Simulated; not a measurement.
**GaN: Ta on a Ga site**

Aim: put Ta on a Ga site into a supercell of GaN, relax it, and see where its spin, its levels and any extra charge sit.

The COD entry's cell or inner coordinates are ideal or old and differ from later refinements, so a difference from it is no clean test against experiment.

Method: DFT PBE, scalar-relativistic, plane waves, PAW.

**1. The structure to begin with**

Symmetry: P6_3mc, No. 186, hexagonal system. Conventional cell: a = 3.180 Å, b = 3.180 Å, c = 5.166 Å, α = 90.00°, β = 90.00°, γ = 120.00°. Ga (site symmetry 3m) is surrounded by 4 N at 1.94 to 1.95 Å. Around N (site symmetry 3m) lie 4 Ga at 1.94 to 1.95 Å.

Coordinates:

```
Ga N
1.0
    -4.77000    2.75396    5.16600
     4.77000   -2.75396    5.16600
     4.77000    8.26188   -5.16600
Ga N
24 24
Direct
  0.83333 0.16667 0.00000
  0.33333 0.66667 0.00000
  0.16667 0.00000 0.16667
  0.66667 0.50000 0.16667
  0.50000 0.83333 0.33333
  0.00000 0.33333 0.33333
  0.83333 0.66667 0.50000
  0.33333 0.16667 0.50000
  0.16667 0.50000 0.66667
  0.66667 0.00000 0.66667
  0.50000 0.33333 0.83333
  0.00000 0.83333 0.83333
  0.41667 0.08333 0.00000
  0.91667 0.58333 0.00000
  0.75000 0.91667 0.16667
  0.25000 0.41667 0.16667
  0.08333 0.75000 0.33333
  0.58333 0.25000 0.33333
  0.41667 0.58333 0.50000
  0.91667 0.08333 0.50000
  0.75000 0.41667 0.66667
  0.25000 0.91667 0.66667
  0.08333 0.25000 0.83333
  0.58333 0.75000 0.83333
  0.02083 0.35417 0.00000
  0.52083 0.85417 0.00000
  0.35417 0.18750 0.16667
  0.85417 0.68750 0.16667
  0.68750 0.02083 0.33333
  0.18750 0.52083 0.33333
  0.02083 0.85417 0.50000
  0.52083 0.35417 0.50000
  0.35417 0.68750 0.66667
  0.85417 0.18750 0.66667
  0.68750 0.52083 0.83333
  0.18750 0.02083 0.83333
  0.60417 0.27083 0.00000
  0.10417 0.77083 0.00000
  0.93750 0.10417 0.16667
  0.43750 0.60417 0.16667
  0.27083 0.93750 0.33333
  0.77083 0.43750 0.33333
  0.60417 0.77083 0.50000
  0.10417 0.27083 0.50000
  0.93750 0.60417 0.66667
  0.43750 0.10417 0.66667
  0.27083 0.43750 0.83333
  0.77083 0.93750 0.83333
```

The runs take a perfect supercell of 48 atoms; the defect goes to fractional position (0.833, 0.167, 0.000).

**2. The perfect supercell**

Input file input.yaml:

```yaml
crystal:
  lattice:
    - [-4.77, 2.753961, 5.166]
    - [4.77, -2.753961, 5.166]
    - [4.77, 8.261882, -5.166]
  atoms:
    - { symbol: Ga, position: [0.833333, 0.166667, 0.0] }
    - { symbol: Ga, position: [0.333333, 0.666667, 0.0] }
    - { symbol: Ga, position: [0.166666, 0.0, 0.166667] }
    - { symbol: Ga, position: [0.666666, 0.5, 0.166667] }
    - { symbol: Ga, position: [0.5, 0.833334, 0.333333] }
    - { symbol: Ga, position: [0.0, 0.333334, 0.333333] }
    - { symbol: Ga, position: [0.833333, 0.666667, 0.5] }
    - { symbol: Ga, position: [0.333333, 0.166667, 0.5] }
    - { symbol: Ga, position: [0.166666, 0.5, 0.666667] }
    - { symbol: Ga, position: [0.666666, 0.0, 0.666667] }
    - { symbol: Ga, position: [0.5, 0.333334, 0.833333] }
    - { symbol: Ga, position: [0.0, 0.833334, 0.833333] }
    - { symbol: Ga, position: [0.416667, 0.083333, 0.0] }
    - { symbol: Ga, position: [0.916667, 0.583333, 0.0] }
    - { symbol: Ga, position: [0.75, 0.916666, 0.166667] }
    - { symbol: Ga, position: [0.25, 0.416666, 0.166667] }
    - { symbol: Ga, position: [0.083334, 0.75, 0.333333] }
    - { symbol: Ga, position: [0.583334, 0.25, 0.333333] }
    - { symbol: Ga, position: [0.416667, 0.583333, 0.5] }
    - { symbol: Ga, position: [0.916667, 0.083333, 0.5] }
    - { symbol: Ga, position: [0.75, 0.416666, 0.666667] }
    - { symbol: Ga, position: [0.25, 0.916666, 0.666667] }
    - { symbol: Ga, position: [0.083334, 0.25, 0.833333] }
    - { symbol: Ga, position: [0.583334, 0.75, 0.833333] }
    - { symbol: "N", position: [0.020833, 0.354167, 0.0] }
    - { symbol: "N", position: [0.520833, 0.854167, 0.0] }
    - { symbol: "N", position: [0.354166, 0.1875, 0.166667] }
    - { symbol: "N", position: [0.854166, 0.6875, 0.166667] }
    - { symbol: "N", position: [0.6875, 0.020834, 0.333333] }
    - { symbol: "N", position: [0.1875, 0.520834, 0.333333] }
    - { symbol: "N", position: [0.020833, 0.854167, 0.5] }
    - { symbol: "N", position: [0.520833, 0.354167, 0.5] }
    - { symbol: "N", position: [0.354166, 0.6875, 0.666667] }
    - { symbol: "N", position: [0.854166, 0.1875, 0.666667] }
    - { symbol: "N", position: [0.6875, 0.520834, 0.833333] }
    - { symbol: "N", position: [0.1875, 0.020834, 0.833333] }
    - { symbol: "N", position: [0.604167, 0.270833, 0.0] }
    - { symbol: "N", position: [0.104167, 0.770833, 0.0] }
    - { symbol: "N", position: [0.9375, 0.104166, 0.166667] }
    - { symbol: "N", position: [0.4375, 0.604166, 0.166667] }
    - { symbol: "N", position: [0.270834, 0.9375, 0.333333] }
    - { symbol: "N", position: [0.770834, 0.4375, 0.333333] }
    - { symbol: "N", position: [0.604167, 0.770833, 0.5] }
    - { symbol: "N", position: [0.104167, 0.270833, 0.5] }
    - { symbol: "N", position: [0.9375, 0.604166, 0.666667] }
    - { symbol: "N", position: [0.4375, 0.104166, 0.666667] }
    - { symbol: "N", position: [0.270834, 0.4375, 0.833333] }
    - { symbol: "N", position: [0.770834, 0.9375, 0.833333] }
basis:
  ecutwfc: 420
  fft_grid_basis: typed
kpoints:
  mp_grid: { grid: [2, 2, 2] }
hamiltonian:
  xc: pbe
  pseudopotentials: { kind: paw }
scf:
  occupations: { method: gaussian, width: 0.05 }
output:
  forces: true
  stress: false
  eigenvalues: true
  bader: false
  write_density: true
  volumetric_format: npy
```

On the command line:

```bash
dft run input.yaml --threads 8 --pin off --max-ram 16384MiB --backend cpu --events-out ev --progress --plain --runs-dir out
```

Log (excerpt; [...] marks lines left out):

```text
Warning: the atoms were moved onto the symmetric positions of the space group found under crystal.symmetry.tolerance 1.0e-5 (fractional; no operation is sought that the atoms, as they stand in a round, miss by more than twice it, and no atom is moved by as much as it), and the run uses [...]
Warning: RAYON_NUM_THREADS=8 ignored (pool sized by the plan → 8); use --threads N
[...]
Pseudopotentials: kind: paw
Pseudopotential: Ga, paw, valence charge 13, recommended cutoff 420 eV (normal), Ga.paw
Pseudopotential: N, paw, valence charge 5, recommended cutoff 420 eV (normal), N.paw
Functional definition: PBE
[...]
Crystal: 48 atoms, lattice volume = 542.901 Å³
Basis set: ecut = 420 eV, 10589 PW (Γ), exchange–correlation on 108×108×150 points (8 copies of the dense FFT grid, shifted against one another)
[...]
SCF iter   1: F=—  HF=-100029.517958 eV  |F-HF|=—  |Δ(HF+E_count)|=         —  Δρ=8.18e-4  dr2=1.87e-3  ethr=1.77e-3  ⟨swp⟩=5.8  Hψ=4628  notcnv=0  defer=34
[...]
SCF iter   6: F=-100029.524318 eV  HF=-100029.524318 eV  |F-HF|=4.66e-8  |Δ(HF+E_count)|=   2.52e-6  Δρ=3.87e-6  dr2=5.75e-8  ethr=2.31e-11  ⟨swp⟩=7.4  Hψ=5618  notcnv=0
[...]
SCF converged after 6 iterations
Free energy (F): -100029.524318 eV
[...]
E sigma→0 (E₀):  -100029.524318 eV
Fermi energy:    10.835394 eV
[...]
--- Forces (eV/Å), atoms counted from 1 ---
  atom   1  Ga     0.00134698    -0.00077768    -0.13712258
  atom   2  Ga     0.00134698    -0.00077768    -0.13712258
  atom   3  Ga     0.00134698    -0.00077768    -0.13712258
  atom   4  Ga     0.00134698    -0.00077768    -0.13712258
  atom   5  Ga     0.00134698    -0.00077768    -0.13712258
  atom   6  Ga     0.00134698    -0.00077768    -0.13712258
  atom   7  Ga     0.00134698    -0.00077768    -0.13712258
  atom   8  Ga     0.00134698    -0.00077768    -0.13712258
[...]
--- Band table (eV; the first three rows and the last of 5) ---
[...]
```

Run time: 3.8 s. Hardware: 8 threads of Intel Xeon 6975P-C (Granite Rapids), shared host; peak memory 3.4 GiB.

**3. Relaxing the defect cell**


Input file input.yaml:

```yaml
crystal:
  lattice:
    - [-4.77, 2.753961, 5.166]
    - [4.77, -2.753961, 5.166]
    - [4.77, 8.261882, -5.166]
  atoms:
    - { symbol: Ta, position: [0.8360240697, 0.169827437, 0.0031035204], spin: 0.5 }
    - { symbol: Ga, position: [0.333333, 0.666667, 0.0] }
    - { symbol: Ga, position: [0.1679719249, 0.0078340724, 0.1667149714] }
    - { symbol: Ga, position: [0.6655157025, 0.5035299197, 0.1643379967] }
    - { symbol: Ga, position: [0.5, 0.833334, 0.333333] }
    - { symbol: Ga, position: [0.001119425, 0.3371228006, 0.331042494] }
    - { symbol: Ga, position: [0.833333, 0.666667, 0.5] }
    - { symbol: Ga, position: [0.333333, 0.166667, 0.5] }
    - { symbol: Ga, position: [0.166666, 0.5, 0.666667] }
    - { symbol: Ga, position: [0.6733829634, -0.0022046366, 0.6636609327] }
    - { symbol: Ga, position: [0.5000541515, 0.3360208283, 0.8362487228] }
    - { symbol: Ga, position: [0.0057794135, 0.8331670822, 0.8387921545] }
    - { symbol: Ga, position: [0.4142780128, 0.0900676065, 0.0016245285] }
    - { symbol: Ga, position: [0.9122848747, 0.5847290879, 0.0006476101] }
    - { symbol: Ga, position: [0.7507648047, 0.916382484, 0.1693059806] }
    - { symbol: Ga, position: [0.2456205843, 0.4157915021, 0.1711143361] }
    - { symbol: Ga, position: [0.083334, 0.75, 0.333333] }
    - { symbol: Ga, position: [0.583334, 0.25, 0.333333] }
    - { symbol: Ga, position: [0.416667, 0.583333, 0.5] }
    - { symbol: Ga, position: [0.916667, 0.083333, 0.5] }
    - { symbol: Ga, position: [0.75, 0.416666, 0.666667] }
    - { symbol: Ga, position: [0.25, 0.916666, 0.666667] }
    - { symbol: Ga, position: [0.0845159889, 0.2553557742, 0.8337662642] }
    - { symbol: Ga, position: [0.5838548723, 0.7431414811, 0.8281685641] }
    - { symbol: "N", position: [0.0233286694, 0.3584918202, 0.0013667137], spin: 0.5 }
    - { symbol: "N", position: [0.520833, 0.854167, 0.0] }
    - { symbol: "N", position: [0.354166, 0.1875, 0.166667] }
    - { symbol: "N", position: [0.854166, 0.6875, 0.166667] }
    - { symbol: "N", position: [0.6875, 0.020834, 0.333333] }
    - { symbol: "N", position: [0.1875, 0.520834, 0.333333] }
    - { symbol: "N", position: [0.020833, 0.854167, 0.5] }
    - { symbol: "N", position: [0.520833, 0.354167, 0.5] }
    - { symbol: "N", position: [0.354166, 0.6875, 0.666667] }
    - { symbol: "N", position: [0.854166, 0.1875, 0.666667] }
    - { symbol: "N", position: [0.6875, 0.520834, 0.833333] }
    - { symbol: "N", position: [0.1875, 0.020834, 0.833333] }
    - { symbol: "N", position: [0.6068213334, 0.2802646204, 0.0031959078], spin: 0.5 }
    - { symbol: "N", position: [0.104167, 0.770833, 0.0] }
    - { symbol: "N", position: [0.9286007176, 0.1042609828, 0.1610611718], spin: 0.5 }
    - { symbol: "N", position: [0.4375, 0.604166, 0.166667] }
    - { symbol: "N", position: [0.270834, 0.9375, 0.333333] }
    - { symbol: "N", position: [0.770834, 0.4375, 0.333333] }
    - { symbol: "N", position: [0.604167, 0.770833, 0.5] }
    - { symbol: "N", position: [0.104167, 0.270833, 0.5] }
    - { symbol: "N", position: [0.9375, 0.604166, 0.666667] }
    - { symbol: "N", position: [0.4375, 0.104166, 0.666667] }
    - { symbol: "N", position: [0.270834, 0.4375, 0.833333] }
    - { symbol: "N", position: [0.7682018038, 0.9367142576, 0.8325001298], spin: 0.5 }
magnetization:
  spin_polarized: true
basis:
  ecutwfc: 420
  fft_grid_basis: typed
kpoints:
  mp_grid: { grid: [2, 2, 2] }
hamiltonian:
  xc: pbe
  pseudopotentials: { kind: paw }
scf:
  occupations: { method: gaussian, width: 0.05 }
output:
  forces: true
  stress: false
  eigenvalues: false
  bader: false
  write_density: false
  volumetric_format: npy
  populations: true
relax:
  adjacent_minimum: "off"
  max_steps: 25
  f_tol: 0.05
```

On the command line:

```bash
dft run input.yaml --threads 8 --pin off --max-ram 16384MiB --backend cpu --events-out ev --progress --plain --runs-dir out
```

Log:

```text
settings of this run that can trade accuracy for cost: output.eigenvalues: false. Do not mix this run's numbers with those of runs without the same settings; the input reference describes each key
Warning: RAYON_NUM_THREADS=8 ignored (pool sized by the plan → 8); use --threads N
Engine: dft, x86_64-unknown-linux-gnu
Pseudopotentials: kind: paw
Pseudopotential: Ta, paw, valence charge 13, recommended cutoff 420 eV (normal), Ta.paw
Pseudopotential: Ga, paw, valence charge 13, recommended cutoff 420 eV (normal), Ga.paw
Pseudopotential: N, paw, valence charge 5, recommended cutoff 420 eV (normal), N.paw
Functional definition: PBE
  parameter kappa = 0.804
  parameter beta = 0.06672455060314922
  exchange = pbe_x(kappa = kappa, mu = beta*pi^2/3)
  correlation = pbe_c(beta = beta)
Crystal: 48 atoms, lattice volume = 542.901 Å³
Basis set: ecut = 420 eV, 10589 PW (Γ), exchange–correlation on 108×108×150 points (8 copies of the dense FFT grid, shifted against one another)
Bands: 266, of which v1, the nominal top of the filled ones, is band 216 counted from 1 (215 counted from 0)
Symmetry: 1 space group operations
Space group: P1 (ITA 1), of the structure as read, at distance tolerance 8.2e-5 Å
Magnetic group: BNS 1.1 (UNI 1), of the structure as read, at distance tolerance 8.2e-5 Å
k-points: 8
Non-local potential: Ta, projectors of the file, l = 0: 3, l = 1: 2, l = 2: 2, l = 3: 1
Non-local potential: Ga, projectors of the file, l = 0: 2, l = 1: 2, l = 2: 3, l = 3: 1
Non-local potential: N, projectors of the file, l = 0: 2, l = 1: 2, l = 2: 1
PAW form: soft (Blöchl's): semilocal exchange-correlation on the pseudo side does not see the compensation charge
PAW one-centre angular grid: Ta, 590 points (default); XC on 64 Gauss nodes
PAW one-centre angular grid: Ga, 590 points (default); XC on 64 Gauss nodes
PAW one-centre angular grid: N, 110 points (default); XC on 64 Gauss nodes
Initial density: superposition of atomic densities (chi_scale 0.1, normalization cell, long waves kept (reshape's long-wave potential 0.14 eV rms))
Starting moments: Σ|m| = 2.5 μB on 5 of 48 sites
Initial wavefunctions: pseudopotential atomic-orbital guess
Functional: x = pbe(κ = 0.804, μ = 0.2195149727645171), c = pbe(β = 0.06672455060314922)
SCF iter   1: F=—  HF=-106172.528235 eV  |F-HF|=—  |Δ(HF+E_count)|=         —  Δρ=5.23e-2 (↑5.14e-2 ↓5.23e-2)  dr2=5.72e1  dr2_m=3.71e-1  M=0.675 μB ∫|m|=0.753 μB  β_m=0.30  ethr=3.10e-3  ⟨swp⟩=6.0  Hψ=17595  notcnv=0  defer=44
Mixer restart at iter 1: flushing history
preconditioner: auto → Kerker (q_TF=auto, 2.626 Å⁻¹)  [metal: Δε(μ)=0.015 eV  Ē_g=16.702 eV  σ=0.050 eV  W_gap=0.17  n_scr=166 (ndim 8)  ℏωp=32.8 eV  f_vac=0.000  D(μ)=11.35/eV (n_scr^D=76)]
spin=Collinear: Kerker preconditioning applied to the charge; magnetization (m = ρ↑ − ρ↓) channel mixes plain (no charge-response kernel on spin).
SCF iter   2: F=—  HF=-106169.166847 eV  |F-HF|=—  |Δ(HF+E_count)|=    3.36e0  Δρ=3.32e-2 (↑3.16e-2 ↓3.32e-2)  dr2=2.17e1  dr2_m=2.00e-1  M=1.148 μB ∫|m|=1.168 μB  β_m=0.51  ethr=3.10e-3  ⟨swp⟩=2.0  Hψ=5759  notcnv=0  defer=695
SCF iter   3: F=—  HF=-106174.563932 eV  |F-HF|=—  |Δ(HF+E_count)|=    5.40e0  Δρ=1.34e-2 (↑1.28e-2 ↓1.34e-2)  dr2=4.45e0  dr2_m=5.83e-2  M=1.499 μB ∫|m|=1.529 μB  β_m=0.76  ethr=3.10e-3  ⟨swp⟩=2.6  Hψ=6511  notcnv=0  defer=695
SCF iter   4: F=—  HF=-106175.066863 eV  |F-HF|=—  |Δ(HF+E_count)|=   5.03e-1  Δρ=3.75e-3 (↑3.75e-3 ↓3.46e-3)  dr2=6.12e-1  dr2_m=2.06e-3  M=1.596 μB ∫|m|=1.681 μB  β_m=0.88  ethr=1.03e-3  ⟨swp⟩=2.8  Hψ=8154  notcnv=0  defer=682
SCF iter   5: F=—  HF=-106175.312671 eV  |F-HF|=—  |Δ(HF+E_count)|=   2.46e-1  Δρ=2.82e-3 (↑2.82e-3 ↓2.09e-3)  dr2=1.08e-1  dr2_m=8.16e-3  M=1.284 μB ∫|m|=1.438 μB  β_m=0.80  ethr=1.42e-4  ⟨swp⟩=2.0  Hψ=6564  notcnv=0  defer=682
SCF iter   6: F=—  HF=-106175.333916 eV  |F-HF|=—  |Δ(HF+E_count)|=         —  Δρ=1.89e-3 (↑1.89e-3 ↓7.97e-4)  dr2=4.71e-2  dr2_m=4.38e-3  M=1.250 μB ∫|m|=1.378 μB  β_m=0.80  ethr=2.49e-5  ⟨swp⟩=2.0  Hψ=8030  notcnv=0  defer=682
[... 112 lines left out ...]
    - { symbol: Ga, position: [0.41739444896656186, 0.5837037302600994, 0.4997103403105987] }
    - { symbol: Ga, position: [0.9178373883289304, 0.08419546748482479, 0.5007185517895499] }
    - { symbol: Ga, position: [0.7502061025323865, 0.4167208453534441, 0.6661046856969308] }
    - { symbol: Ga, position: [0.2505743734006269, 0.9175613057593379, 0.6660948490342113] }
    - { symbol: Ga, position: [0.08200149104707927, 0.25139980813535834, 0.8340198533226159] }
    - { symbol: Ga, position: [0.5803236281393414, 0.7439785733615402, 0.8290285544255757] }
    - { symbol: N, position: [0.016302674832489983, 0.34985751670804144, 0.0003010040558140137] }
    - { symbol: N, position: [0.5295041232067071, 0.86375797850499, 0.0002673353402936479] }
    - { symbol: N, position: [0.3554831756576129, 0.19083416140910767, 0.16892889022955518] }
    - { symbol: N, position: [0.8564085177918669, 0.6877285632192242, 0.16711465066824152] }
    - { symbol: N, position: [0.6880393905771016, 0.023240187765535714, 0.33544445799021705] }
    - { symbol: N, position: [0.18966661797102197, 0.5235408752255231, 0.3339961345103055] }
    - { symbol: N, position: [0.022029143175914756, 0.8560202164962005, 0.5000551013483681] }
    - { symbol: N, position: [0.5221400043033315, 0.35608548484175084, 0.5002249006226667] }
    - { symbol: N, position: [0.3528751798220217, 0.6880842723510083, 0.6650412237110925] }
    - { symbol: N, position: [0.8557272230621369, 0.18978538166717404, 0.6663606098409356] }
    - { symbol: N, position: [0.6892591231242056, 0.5208712958619974, 0.8331011818322832] }
    - { symbol: N, position: [0.18673337004244195, 0.02209910344348298, 0.8313546775461479] }
    - { symbol: N, position: [0.5923761623442929, 0.2789888998522017, -0.0001877416139100252] }
    - { symbol: N, position: [0.10586454824581187, 0.7747553991221234, 0.00010570619678818005] }
    - { symbol: N, position: [0.9476807952313588, 0.10521889524723882, 0.18028909160743775] }
    - { symbol: N, position: [0.4364867895049684, 0.6084002034551612, 0.16629783944147492] }
    - { symbol: N, position: [0.2733980159654841, 0.9386792585424855, 0.33563321128421886] }
    - { symbol: N, position: [0.7723014148249567, 0.4394673562638515, 0.3331203572220912] }
    - { symbol: N, position: [0.6043310385980185, 0.7701926401798251, 0.4975086598448335] }
    - { symbol: N, position: [0.10691590406480338, 0.27279560166950856, 0.502779969702229] }
    - { symbol: N, position: [0.937850147759278, 0.6034042994230102, 0.6646699901150149] }
    - { symbol: N, position: [0.4389346781409307, 0.10639301855923974, 0.6668720897010006] }
    - { symbol: N, position: [0.26994676106586707, 0.4422053424668493, 0.8339229548965347] }
    - { symbol: N, position: [0.7673283993143727, 0.9255144426936548, 0.8200724653636159] }
--- Löwdin populations: 48 sites ---
  site symbol       q [e]    m [muB]
     0     Ta     11.8904     1.2400
     1     Ga     12.2345     0.0074
     2     Ga     12.2506     0.0204
     3     Ga     12.2490     0.0211
     4     Ga     12.2305     0.0040
     5     Ga     12.2509     0.0234
     6     Ga     12.2260     0.0027
     7     Ga     12.2258     0.0027
     8     Ga     12.2306     0.0041
     9     Ga     12.2505     0.0234
    10     Ga     12.2490     0.0213
    11     Ga     12.2502     0.0201
    12     Ga     12.2530     0.0215
    13     Ga     12.2489     0.0273
    14     Ga     12.2532     0.0190
    15     Ga     12.2439     0.0191
    16     Ga     12.2268     0.0054
    17     Ga     12.2281     0.0037
    18     Ga     12.2256     0.0023
    19     Ga     12.2253     0.0023
    20     Ga     12.2270     0.0054
    21     Ga     12.2279     0.0036
    22     Ga     12.2441     0.0196
    23     Ga     12.2534     0.0190
    24      N      5.7115    -0.0039
    25      N      5.7416     0.0040
    26      N      5.7420     0.0112
    27      N      5.7407     0.0077
    28      N      5.7418     0.0073
    29      N      5.7416     0.0066
    30      N      5.7401     0.0028
    31      N      5.7401     0.0028
    32      N      5.7418     0.0075
    33      N      5.7416     0.0066
    34      N      5.7406     0.0078
    35      N      5.7421     0.0113
    36      N      5.7165     0.0028
    37      N      5.7387     0.0113
    38      N      5.7138    -0.0028
    39      N      5.7381     0.0114
    40      N      5.7399     0.0042
    41      N      5.7414     0.0034
    42      N      5.7407     0.0060
    43      N      5.7407     0.0060
    44      N      5.7399     0.0043
    45      N      5.7416     0.0033
    46      N      5.7381     0.0116
    47      N      5.7139    -0.0019
  spilling = 0.002167 (of n_electrons = 432.000000)
settings of this run that can trade accuracy for cost: output.eigenvalues: false. Do not mix this run's numbers with those of runs without the same settings; the input reference describes each key
```

It took 99 s on 8 threads of Intel Xeon 6975P-C (Granite Rapids), shared host; peak memory 5.8 GiB.

| step | energy from step 1 (eV) | largest force component (eV/Å) |
| --- | --- | --- |
| 1 | 0.000 | 3.219 |
| 2 | -0.717 | 1.032 |
| 3 | -0.850 | 0.940 |
| 4 | -0.896 | 0.406 |
| 5 | -0.905 | 0.035 |
| 6 | -0.905 | 0.035 |

(Part 1 of 4 ends here.)
